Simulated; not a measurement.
# Mn2Co2C: a trial structure relaxed, part 2 of 3

Where does Mn2Co2C go from the start given, structure listed in a database for this formula (P4/mmm, No. 123)?

DFT r2SCAN, scalar-relativistic, plane waves, PAW.

## Step 3: Coarse relaxation

Contents of input.yaml:

```yaml
crystal:
  lattice:
    - [3.759191, 0.0, 0.0]
    - [0.0, 3.759191, 0.0]
    - [0.0, 0.0, 3.824369]
  atoms:
    - { symbol: Mn, position: [0.0, 0.0, 0.0], spin: 4.3 }
    - { symbol: Mn, position: [0.5, 0.5, 0.0], spin: 2.82 }
    - { symbol: Co, position: [0.5, 0.0, 0.5], spin: 1.4 }
    - { symbol: Co, position: [0.0, 0.5, 0.5], spin: 1.4 }
    - { symbol: C, position: [0.5, 0.5, 0.5], spin: -0.12 }
basis:
  ecutwfc: 500
kpoints:
  mp_grid: { grid: [4, 4, 4] }
hamiltonian:
  xc: r2scan
scf:
  occupations: { method: gaussian, width: 0.1 }
  lower_state_search: "off"
output:
  forces: true
  stress: true
  eigenvalues: true
  populations: true
magnetization:
  spin_polarized: true
relax:
  adjacent_minimum: "off"
  f_tol: 0.04
  max_steps: 70
  cell: { stress_tol: 0.4 }
```

Started as:

```
$ dft run input.yaml --threads 1 --pin off --max-ram 2560MiB --backend cpu --events-out ev --progress --plain --runs-dir out
```

Log:

```text
Warning: RAYON_NUM_THREADS=1 ignored (pool sized by the plan → 1); use --threads N
Engine: dft, aarch64-unknown-linux-gnu
Pseudopotentials: kind: paw
Pseudopotential: Mn, paw, valence charge 15, recommended cutoff 500 eV (meta_gga), Mn.paw
Pseudopotential: Co, paw, valence charge 17, recommended cutoff 500 eV (meta_gga), Co.paw
Pseudopotential: C, paw, valence charge 4, recommended cutoff 500 eV (meta_gga), C.paw
Functional definition: r2SCAN
  parameter k0 = 0.174
  parameter k1 = 0.065
  parameter a1 = 4.9479
  exchange = r2scan_x(k0 = k0, k1 = k1, a1 = a1)
  correlation = r2scan_c
Crystal: 5 atoms, lattice volume = 54.044 Å³
Basis set: ecut = 500 eV, 1357 PW (Γ), exchange–correlation on 120×120×120 points (64 copies of the dense FFT grid, shifted against one another)
Bands: 47, of which v1, the nominal top of the filled ones, is band 34 counted from 1 (33 counted from 0)
Symmetry: 16 space group operations
Space group: P4/mmm (ITA 123), of the structure as read, at distance tolerance 3.8e-5 Å
Magnetic group: BNS 123.339 (UNI 999), of the structure as read, at distance tolerance 3.8e-5 Å
k-points: 18 of 64
Non-local potential: Mn, projectors of the file, l = 0: 3, l = 1: 2, l = 2: 3, l = 3: 1
Non-local potential: Co, projectors of the file, l = 0: 3, l = 1: 2, l = 2: 3, l = 3: 1
Non-local potential: C, projectors of the file, l = 0: 2, l = 1: 2, l = 2: 1
PAW form: soft (Blöchl's): semilocal exchange-correlation on the pseudo side does not see the compensation charge
PAW frozen core: Mn, regenerated for the run's functional (the file was generated under x = pbe(κ = 0.804, μ = 0.2195149727645171), c = pbe(β = 0.06672455060314922))
PAW frozen core: Co, regenerated for the run's functional (the file was generated under x = pbe(κ = 0.804, μ = 0.2195149727645171), c = pbe(β = 0.06672455060314922))
PAW frozen core: C, regenerated for the run's functional (the file was generated under x = pbe(κ = 0.804, μ = 0.2195149727645171), c = pbe(β = 0.06672455060314922))
PAW one-centre angular grid: Mn, 590 points (default); XC on 160 Gauss nodes
PAW one-centre angular grid: Co, 590 points (default); XC on 160 Gauss nodes
PAW one-centre angular grid: C, 302 points (default); XC on 239 of its mesh's 2573 points in the sphere
Initial density: superposition of atomic densities (chi_scale 0.1, normalization cell, long waves kept (reshape's long-wave potential 0.00 eV rms))
Starting moments: Σ|m| = 10.04 μB on 5 of 5 sites
Initial wavefunctions: pseudopotential atomic-orbital guess
Functional: x = r2scan, c = r2scan; τ floored in thin density (d = 2e-4 eV/Å³)
SCF iter   1: F=-18313.096274 eV  HF=-18321.296293 eV  |F-HF|=8.20e0  |Δ(HF+E_count)|=         —  Δρ=8.62e-2 (↑6.44e-2 ↓8.62e-2)  dr2=1.10e1  dr2_τ=1.92e-1  dr2_m=5.06e-1  M=8.630 μB ∫|m|=8.893 μB  β_m=0.30  ethr=3.10e-3  ⟨swp⟩=5.8  Hψ=5904  notcnv=0  defer=12
preconditioner: auto → Kerker (q_TF=auto, 2.835 Å⁻¹)  [metal: Δε(μ)=0.042 eV  Ē_g=8.750 eV  σ=0.100 eV  W_gap=0.23  n_scr=18 (ndim 8)  ℏωp=30.3 eV  f_vac=0.000  D(μ)=2.48/eV (n_scr^D=26)]
spin=Collinear: Kerker preconditioning applied to the charge; magnetization (m = ρ↑ − ρ↓) channel mixes plain (no charge-response kernel on spin).
SCF iter   2: F=-18309.610663 eV  HF=-18322.257336 eV  |F-HF|=1.26e1  |Δ(HF+E_count)|=   9.61e-1  Δρ=1.08e-1 (↑7.56e-2 ↓1.08e-1)  dr2=1.44e1  dr2_τ=4.35e-2  dr2_m=4.88e-1  M=9.143 μB ∫|m|=9.475 μB  β_m=1.00  ethr=3.10e-3  ⟨swp⟩=3.2  Hψ=3404  notcnv=0  defer=138  κ⁻¹=1.0e0(r=1)
SCF iter   3: F=-18321.940715 eV  HF=-18322.145525 eV  |F-HF|=2.05e-1  |Δ(HF+E_count)|=   1.12e-1  Δρ=3.14e-2 (↑2.14e-2 ↓3.14e-2)  dr2=7.14e-1  dr2_τ=5.75e-2  dr2_m=2.26e-1  M=8.797 μB ∫|m|=9.403 μB  β_m=0.30  ethr=3.10e-3  ⟨swp⟩=2.6  Hψ=2837  notcnv=0  defer=135  κ⁻¹=2.2e-3(r=2)
SCF iter   4: F=-18322.309153 eV  HF=-18322.194158 eV  |F-HF|=1.15e-1  |Δ(HF+E_count)|=   4.86e-2  Δρ=1.49e-2 (↑1.37e-2 ↓1.49e-2)  dr2=9.25e-2  dr2_τ=5.96e-3  dr2_m=8.36e-2  M=8.824 μB ∫|m|=9.473 μB  β_m=0.30  ethr=1.05e-3  ⟨swp⟩=2.3  Hψ=2529  notcnv=0  defer=132  κ⁻¹=5.3e-4(r=3)
SCF iter   5: F=-18322.362777 eV  HF=-18322.283894 eV  |F-HF|=7.89e-2  |Δ(HF+E_count)|=   8.97e-2  Δρ=1.07e-2 (↑1.03e-2 ↓1.07e-2)  dr2=3.80e-2  dr2_τ=1.39e-3  dr2_m=4.49e-2  M=8.835 μB ∫|m|=9.517 μB  β_m=0.30  ethr=1.36e-4  ⟨swp⟩=2.1  Hψ=2199  notcnv=0  defer=130  κ⁻¹=5.2e-5(r=4)
SCF iter   6: F=-18322.379016 eV  HF=-18322.335892 eV  |F-HF|=4.31e-2  |Δ(HF+E_count)|=   5.20e-2  Δρ=8.10e-3 (↑8.10e-3 ↓7.28e-3)  dr2=1.75e-2  dr2_τ=6.39e-4  dr2_m=2.28e-2  M=8.848 μB ∫|m|=9.560 μB  β_m=1.20  ethr=5.59e-5  ⟨swp⟩=2.1  Hψ=2618  notcnv=0  defer=130
Mixer restart at iter 6: flushing history
spin-set hold released at iteration 6 (site moments contracting): the magnetisation degrees of freedom join the quasi-Newton model from the next iteration; the mixer history was flushed
SCF iter   7: F=-18322.387472 eV  HF=-18322.363233 eV  |F-HF|=2.42e-2  |Δ(HF+E_count)|=   2.73e-2  Δρ=4.52e-3 (↑2.31e-3 ↓4.52e-3)  dr2=2.14e-2  dr2_τ=1.43e-4  dr2_m=1.17e-3  M=8.869 μB ∫|m|=9.646 μB  β_m=1.20  ethr=2.58e-5  ⟨swp⟩=2.1  Hψ=3295  notcnv=0  defer=130  κ⁻¹=1.0e0(r=1)
SCF iter   8: F=-18322.408075 eV  HF=-18322.374962 eV  |F-HF|=3.31e-2  |Δ(HF+E_count)|=   1.17e-2  Δρ=2.87e-3 (↑2.22e-3 ↓2.87e-3)  dr2=3.12e-3  dr2_τ=6.19e-5  dr2_m=1.68e-3  M=8.908 μB ∫|m|=9.688 μB  β_m=1.20  ethr=2.58e-5  ⟨swp⟩=1.6  Hψ=2121  notcnv=0  defer=130  κ⁻¹=9.0e-2(r=2)
SCF iter   9: F=-18322.412874 eV  HF=-18322.388462 eV  |F-HF|=2.44e-2  |Δ(HF+E_count)|=   1.35e-2  Δρ=2.18e-3 (↑1.61e-3 ↓2.18e-3)  dr2=2.03e-3  dr2_τ=3.05e-5  dr2_m=6.25e-4  M=8.942 μB ∫|m|=9.724 μB  β_m=1.20  ethr=4.60e-6  ⟨swp⟩=2.0  Hψ=2414  notcnv=0  defer=130  κ⁻¹=4.6e-3(r=3)
SCF iter  10: F=-18322.420113 eV  HF=-18322.409829 eV  |F-HF|=1.03e-2  |Δ(HF+E_count)|=   2.14e-2  Δρ=2.30e-3 (↑1.77e-3 ↓2.30e-3)  dr2=1.97e-3  dr2_τ=2.69e-5  dr2_m=9.20e-4  M=9.022 μB ∫|m|=9.797 μB  β_m=1.20  ethr=2.98e-6  ⟨swp⟩=2.0  Hψ=2938  notcnv=0  defer=130  κ⁻¹=2.4e-3(r=4)
SCF iter  11: F=-18322.422744 eV  HF=-18322.415123 eV  |F-HF|=7.62e-3  |Δ(HF+E_count)|=   5.29e-3  Δρ=2.28e-3 (↑1.81e-3 ↓2.28e-3)  dr2=2.02e-3  dr2_τ=2.50e-5  dr2_m=9.31e-4  M=9.059 μB ∫|m|=9.830 μB  β_m=1.20  ethr=2.90e-6  ⟨swp⟩=1.6  Hψ=1920  notcnv=0  defer=130  κ⁻¹=4.9e-5(r=5)
SCF iter  12: F=-18322.431141 eV  HF=-18322.424440 eV  |F-HF|=6.70e-3  |Δ(HF+E_count)|=   9.32e-3  Δρ=1.38e-3 (↑1.26e-3 ↓1.38e-3)  dr2=6.94e-4  dr2_τ=1.37e-5  dr2_m=2.71e-4  M=9.184 μB ∫|m|=9.942 μB  β_m=1.20  ethr=2.90e-6  ⟨swp⟩=2.2  Hψ=3105  notcnv=0  defer=130  κ⁻¹=2.4e-5(r=6)
SCF iter  13: F=-18322.436255 eV  HF=-18322.432455 eV  |F-HF|=3.80e-3  |Δ(HF+E_count)|=   8.02e-3  Δρ=8.08e-4 (↑8.08e-4 ↓7.64e-4)  dr2=3.61e-4  dr2_τ=4.01e-6  dr2_m=5.98e-5  M=9.290 μB ∫|m|=10.041 μB  β_m=1.20  ethr=1.02e-6  ⟨swp⟩=2.2  Hψ=3199  notcnv=0  defer=130  κ⁻¹=2.4e-5(r=7)
SCF iter  14: F=-18322.437656 eV  HF=-18322.436269 eV  |F-HF|=1.39e-3  |Δ(HF+E_count)|=   3.81e-3  Δρ=4.77e-4 (↑4.77e-4 ↓4.56e-4)  dr2=1.78e-4  dr2_τ=1.78e-6  dr2_m=2.76e-5  M=9.331 μB ∫|m|=10.084 μB  β_m=1.20  ethr=5.31e-7  ⟨swp⟩=2.2  Hψ=2951  notcnv=0  defer=130  κ⁻¹=2.0e-5(r=8)
SCF iter  15: F=-18322.438131 eV  HF=-18322.438020 eV  |F-HF|=1.11e-4  |Δ(HF+E_count)|=   1.75e-3  Δρ=2.03e-4 (↑1.45e-4 ↓2.03e-4)  dr2=8.19e-5  dr2_τ=6.51e-7  dr2_m=3.57e-6  M=9.357 μB ∫|m|=10.116 μB  β_m=1.20  ethr=2.62e-7  ⟨swp⟩=2.2  Hψ=3052  notcnv=0  defer=130  κ⁻¹=6.6e-5(r=8)
SCF iter  16: F=-18322.438214 eV  HF=-18322.438197 eV  |F-HF|=1.65e-5  |Δ(HF+E_count)|=   1.77e-4  Δρ=1.77e-4 (↑1.55e-4 ↓1.77e-4)  dr2=2.73e-5  dr2_τ=4.42e-7  dr2_m=8.24e-6  M=9.362 μB ∫|m|=10.122 μB  β_m=1.20  ethr=1.20e-7  ⟨swp⟩=2.1  Hψ=2687  notcnv=0  defer=131  κ⁻¹=1.5e-3(r=8)
SCF iter  17: F=-18322.438101 eV  HF=-18322.438076 eV  |F-HF|=2.55e-5  |Δ(HF+E_count)|=   1.22e-4  Δρ=6.54e-4 (↑6.54e-4 ↓6.13e-4)  dr2=7.11e-5  dr2_τ=2.30e-6  dr2_m=1.77e-4  M=9.377 μB ∫|m|=10.139 μB  β_m=1.20  ethr=4.01e-8  ⟨swp⟩=2.6  Hψ=2912  notcnv=0  defer=131  κ⁻¹=1.4e-3(r=8)
SCF iter  18: F=-18322.438186 eV  HF=-18322.438177 eV  |F-HF|=8.57e-6  |Δ(HF+E_count)|=   1.02e-4  Δρ=3.71e-4 (↑3.71e-4 ↓3.65e-4)  dr2=2.37e-5  dr2_τ=8.91e-7  dr2_m=5.99e-5  M=9.372 μB ∫|m|=10.133 μB  β_m=1.20  ethr=4.01e-8  ⟨swp⟩=2.2  Hψ=2374  notcnv=0  defer=131  κ⁻¹=5.4e-4(r=8)
SCF iter  19: F=-18322.438225 eV  HF=-18322.438219 eV  |F-HF|=6.20e-6  |Δ(HF+E_count)|=   4.13e-5  Δρ=1.20e-4 (↑1.14e-4 ↓1.20e-4)  dr2=1.91e-6  dr2_τ=1.10e-7  dr2_m=5.81e-6  M=9.368 μB ∫|m|=10.128 μB  β_m=1.20  ethr=3.48e-8  ⟨swp⟩=2.2  Hψ=2533  notcnv=0  defer=131  κ⁻¹=2.2e-4(r=8)
SCF iter  20: F=-18322.438230 eV  HF=-18322.438229 eV  |F-HF|=1.37e-6  |Δ(HF+E_count)|=   1.02e-5  Δρ=5.30e-5 (↑5.30e-5 ↓4.37e-5)  dr2=1.25e-6  dr2_τ=2.37e-8  dr2_m=7.88e-7  M=9.365 μB ∫|m|=10.124 μB  β_m=1.20  ethr=2.81e-9  ⟨swp⟩=2.3  Hψ=2839  notcnv=0  defer=135  κ⁻¹=2.3e-4(r=8)
SCF iter  21: F=-18322.438230 eV  HF=-18322.438229 eV  |F-HF|=7.88e-7  |Δ(HF+E_count)|=   3.04e-7  Δρ=4.28e-5 (↑2.72e-5 ↓4.28e-5)  dr2=1.06e-6  dr2_τ=7.72e-9  dr2_m=3.02e-7  M=9.365 μB ∫|m|=10.125 μB  β_m=1.20  ethr=1.83e-9  ⟨swp⟩=2.1  Hψ=2712  notcnv=0  defer=135  κ⁻¹=2.4e-4(r=8)
SCF iter  22: F=-18322.438231 eV  HF=-18322.438230 eV  |F-HF|=8.11e-7  |Δ(HF+E_count)|=   7.89e-7  Δρ=1.81e-5 (↑1.36e-5 ↓1.81e-5)  dr2=2.56e-7  dr2_τ=2.49e-9  dr2_m=3.62e-8  M=9.365 μB ∫|m|=10.125 μB  β_m=1.20  ethr=1.56e-9  ⟨swp⟩=1.6  Hψ=1639  notcnv=0  defer=135  κ⁻¹=2.9e-5(r=8)
SCF iter  23: F=-18322.438231 eV  HF=-18322.438231 eV  |F-HF|=4.52e-9  |Δ(HF+E_count)|=   1.06e-6  Δρ=7.04e-6 (↑7.04e-6 ↓7.00e-6)  dr2=1.01e-7  dr2_τ=4.75e-10  dr2_m=1.61e-9  M=9.365 μB ∫|m|=10.124 μB  β_m=1.20  ethr=3.77e-10  ⟨swp⟩=2.2  Hψ=2743  notcnv=0  defer=135  κ⁻¹=1.1e-5(r=8)
SCF iter  24: F=-18322.438231 eV  HF=-18322.438231 eV  |F-HF|=1.89e-8  |Δ(HF+E_count)|=   3.07e-8  Δρ=4.00e-6 (↑3.31e-6 ↓4.00e-6)  dr2=1.34e-8  dr2_τ=1.96e-10  dr2_m=8.08e-10  M=9.364 μB ∫|m|=10.124 μB  ethr=1.47e-10  ⟨swp⟩=9.9  Hψ=7013  notcnv=0
SCF 1 converged in 24 iterations: F = -18322.438231 eV  dr2 = 1.34e-8
relax step   1: F+E_penalty+E_count = -18322.43823098 eV  Δ(F+E_penalty+E_count) = +0.000e0 eV  max|allowed force component| = 3.591e-28 eV/Å  Δτ_max = 0.0000 Å  P = +6.497 GPa  Ω = 54.044 Å³  (24 SCF iters, dr2 threshold 1.00e-7 eV, accepted)
[... from here on, the SCF cycles and remarks between the steps are left out ...]
relax step   2: F+E_penalty+E_count = -18322.47911816 eV  Δ(F+E_penalty+E_count) = -4.089e-2 eV  max|allowed force component| = 2.950e-29 eV/Å  Δτ_max = 0.0000 Å  P = +2.983 GPa  Ω = 54.956 Å³  energy of the carried Pulay correction = -7.803e-4 eV  (10 SCF iters, dr2 threshold 5.00e-7 eV, accepted)
relax step   3: F+E_penalty+E_count = -18322.50697554 eV  Δ(F+E_penalty+E_count) = -2.786e-2 eV  max|allowed force component| = 3.850e-29 eV/Å  Δτ_max = 0.0000 Å  P = +1.621 GPa  Ω = 55.892 Å³  energy of the carried Pulay correction = -1.564e-3 eV  (14 SCF iters, dr2 threshold 5.00e-7 eV, accepted)
relax step   4: F+E_penalty+E_count = -18322.51743824 eV  Δ(F+E_penalty+E_count) = -1.046e-2 eV  max|allowed force component| = 2.998e-29 eV/Å  Δτ_max = 0.0000 Å  P = -1.398 GPa  Ω = 57.582 Å³  energy of the carried Pulay correction = -2.943e-3 eV  (13 SCF iters, dr2 threshold 5.00e-7 eV, accepted)
relax step   5: F+E_penalty+E_count = -18322.52376650 eV  Δ(F+E_penalty+E_count) = -6.328e-3 eV  max|allowed force component| = 1.843e-28 eV/Å  Δτ_max = 0.0000 Å  P = +0.420 GPa  Ω = 56.831 Å³  energy of the carried Pulay correction = -2.335e-3 eV  (10 SCF iters, dr2 threshold 5.00e-7 eV, accepted)
relax step   6: F+E_penalty+E_count = -18322.52406222 eV  Δ(F+E_penalty+E_count) = -2.957e-4 eV  max|allowed force component| = 1.846e-29 eV/Å  Δτ_max = 0.0000 Å  P = -0.101 GPa  Ω = 57.073 Å³  energy of the carried Pulay correction = -2.533e-3 eV  (9 SCF iters, dr2 threshold 5.00e-7 eV, accepted)
relax step   7: F+E_penalty+E_count = -18322.52738395 eV  Δ(F+E_penalty+E_count) = -3.322e-3 eV  max|allowed force component| = 1.609e-29 eV/Å  Δτ_max = 0.0000 Å  P = -0.049 GPa  Ω = 57.073 Å³  stress off target by 2.15e-1 GPa  SCF on the basis re-selected at this cell (its energy is not comparable with the rows above)  (10 SCF iters)
basis re-selected at this cell: Δ(F+E_penalty+E_count) = -3.322e-3 eV, ΔP = +0.051 GPa vs the last step (what re-selecting the basis moved, of the pressure what is left beyond the Pulay correction that the steps carried, after the strain that the cell walked since its last selection, with what the two solves' SCF thresholds leave and, on support functions, any second-order correction that the steps lacked; it is no measure of the basis error at this ecutwfc). This SCF's stress stands 2.15e-1 GPa from its target on what of the cell is left free (relax.cell.stress_tol is 4.00e-1 GPa) and its largest allowed force component is 1.61e-29 eV/Å (relax.f_tol is 4.00e-2 eV/Å): within both
SCF converged after 10 iterations
Stability not checked: this state was not tested for a lower state beside it, because the mixer in use, unlike msr1, does not test its closes by its own steps (another_mixer; see scf.mixing.algorithm and scf.lower_state_search)
Magnetization: 10.0869 μB (39.0434 up, 28.9566 down)
Absolute magnetization: 10.8196 μB (∫|ρ↑−ρ↓|, with the PAW one-centre terms)
Spin contamination: 0.2665 ħ² per cell (⟨S²⟩ above its minimum at these occupations)
Per-site moments (μB) at R_I (Å): [(3.98269416868576, 1.1174313274443188), (2.682754450609375, 0.7776482995251315), (1.5403396209547948, 0.8024437013271669), (1.5403396209547935, 0.8024437013271669), (-0.11552095308225373, 0.7776482995251315)]
Free energy (F): -18322.527384 eV
Harris-Foulkes:  -18322.527384 eV  (|F-HF|=2.91e-10)
Internal energy: -18322.516080 eV  (E = F + TS)
E sigma→0 (E₀):  -18322.521732 eV
Entropy (-TS):   -0.011304 eV (-2.261 meV/atom)
Fermi energy:    15.940263 eV
--- Per-component energies (eV) ---
  E_band       = -1089.204822
  E_kinetic    = 1599.022553
  E_local      = -10063.613271  (includes V_loc(G=0)·N_el)
  E_nonlocal   = 1439.128491
  E_hartree    = 4192.842967
  E_xc         = -579.434838
  E_vxc        = -844.560826  (∫ρ·V_xc dr)
  E_paw        = -5775.973968  (= ΣΔE_a)
  E_vpaw       = -1659.765908  (= ΣTr[D̂ρ^β])
  E_aug_tail   = 0.000075  (compensation charges beyond the density's cutoff)
  E_vtau       = 54.896711  (kinetic-family band-sum trace: ∫τ·v_τ [+ j·A + Jᵃ·Aᵃ] dr)
  E_ewald      = -9133.306817
  E_core_change = -1.181272  (= ΣΔE_core)
  E_smearing   = -0.011304  (= −TS)
  E_closure    = 0.000000  (closes the sum)
  Σ components = -18322.527384   (vs F -18322.527384, Δ=0.00e0)
--- Forces (eV/Å), atoms counted from 1 ---
  atom   1  Mn    -0.00000000    -0.00000000     0.00000000
  atom   2  Mn     0.00000000     0.00000000     0.00000000
  atom   3  Co     0.00000000    -0.00000000     0.00000000
  atom   4  Co     0.00000000    -0.00000000     0.00000000
  atom   5  C      0.00000000    -0.00000000     0.00000000
  max |Σ_I F_I| component: 4.58e-29 eV/Å
--- Stress (GPa, compression-positive) ---
        0.033760      -0.000000      -0.000000
       -0.000000       0.033760       0.000000
       -0.000000       0.000000      -0.214687
  P = ⅓ Tr σ = -0.0491 GPa (-0.491 kbar)
--- Band table (eV; the first three rows and the last of 36) ---
  k-point 0 ↑: bands = ["-84.0921", "-84.0829", "-68.6347", "-68.3760", "-45.9627", "-45.9627", "-45.9388", "-45.9279", "-45.8299", "-45.8299", "-36.1289", "-36.1289", "-36.1201", "-35.8937", "-35.8937", "-35.7881", "1.7439", "9.0699", "10.7958", "10.9485", "10.9903", "11.2802", "11.2802", "12.4760", "12.4760", "12.7211", "12.8839", "12.8839", "13.0430", "13.5283", "13.6560", "13.8651", "13.8942", "14.5359", "14.5824", "14.7392", "14.7392", "14.8530", "14.8741", "14.8741", "19.4508", "21.3086", "21.3086", "21.6749", "22.5024", "23.2382", "27.6840"]
[... 3 lines left out ...]
--- Relaxed structure (6 steps of the walk, 6 accepted, 1 SCFs on fresh bases) ---
  F+E_penalty+E_count = -18322.52738395 eV   max|allowed force component| = 1.609e-29 eV/Å   (the final SCF, on the basis selected at the relaxed cell)
  cell:  # Å, volume = 57.0730 Å³
    - [3.8906361276468697, -7.779387307569234e-35, 2.6569597141398332e-33]
    - [3.051913482200238e-34, 3.8906361276468697, 5.385729674471008e-34]
    - [3.287465568799877e-33, 5.479109098055143e-34, 3.770415997697607]
  atoms:
    - { symbol: Mn, position: [1.3985139181854814e-35, -9.503040286920683e-35, -3.037056461237098e-35] }
    - { symbol: Mn, position: [0.5, 0.5, 2.234945038959115e-35] }
    - { symbol: Co, position: [0.5, 8.428357200877426e-35, 0.5] }
    - { symbol: Co, position: [1.8125270716774808e-35, 0.5, 0.5] }
    - { symbol: C, position: [0.5, 0.5, 0.5] }
--- Löwdin populations: 5 sites ---
  site symbol       q [e]    m [muB]
     0     Mn     14.4791     4.1571
     1     Mn     14.5086     3.2275
     2     Co     16.5361     1.5516
     3     Co     16.5361     1.5516
     4      C      5.0175    -0.1631
  spilling = 0.013567 (of n_electrons = 68.000000)
```

It took 2.6 min on 1 thread of Arm Neoverse V1, shared host; peak memory 0.54 GiB.

Step by step:

```csv
step,energy from step 1 (eV/cell),largest force component (eV/Å),pressure (GPa),volume (Å³)
1,0.0000,0.0000,6.50,54.04
2,-0.0409,0.0000,2.98,54.96
3,-0.0687,0.0000,1.62,55.89
4,-0.0792,0.0000,-1.40,57.58
5,-0.0855,0.0000,0.42,56.83
6,-0.0858,0.0000,-0.10,57.07
7,-0.0892,0.0000,-0.05,57.07
```

Step 1 is the start. Step 7 repeats the geometry before it on a plane-wave basis chosen anew for that cell, so its energy need not be comparable with the rows above.

|  | before | after | change |
| --- | --- | --- | --- |
| a (Å) | 3.759 | 3.891 | +3.5 % |
| b (Å) | 3.759 | 3.891 | +3.5 % |
| c (Å) | 3.824 | 3.770 | -1.4 % |
| volume (Å³/atom) | 10.81 | 11.41 | +5.6 % |
| shortest distance (Å) | 1.880 | 1.885 | +0.3 % |
| space group (0.01 Å) | P4/mmm | P4/mmm | same |

The run keeps the 16 symmetry operations of the start, so it could not have lowered the symmetry.

Per atom:

```tsv
atom	moment in the atom's sphere (μB)	Löwdin electrons
Mn1	3.98	14.48
Mn2	2.68	14.51
Co3	1.54	16.54
Co4	1.54	16.54
C5	-0.12	5.02
```

The Löwdin counts miss 0.92 of the 68 electrons, which the atomic orbitals do not span, so they are no charges.

(Continued in part 3 of 3.)
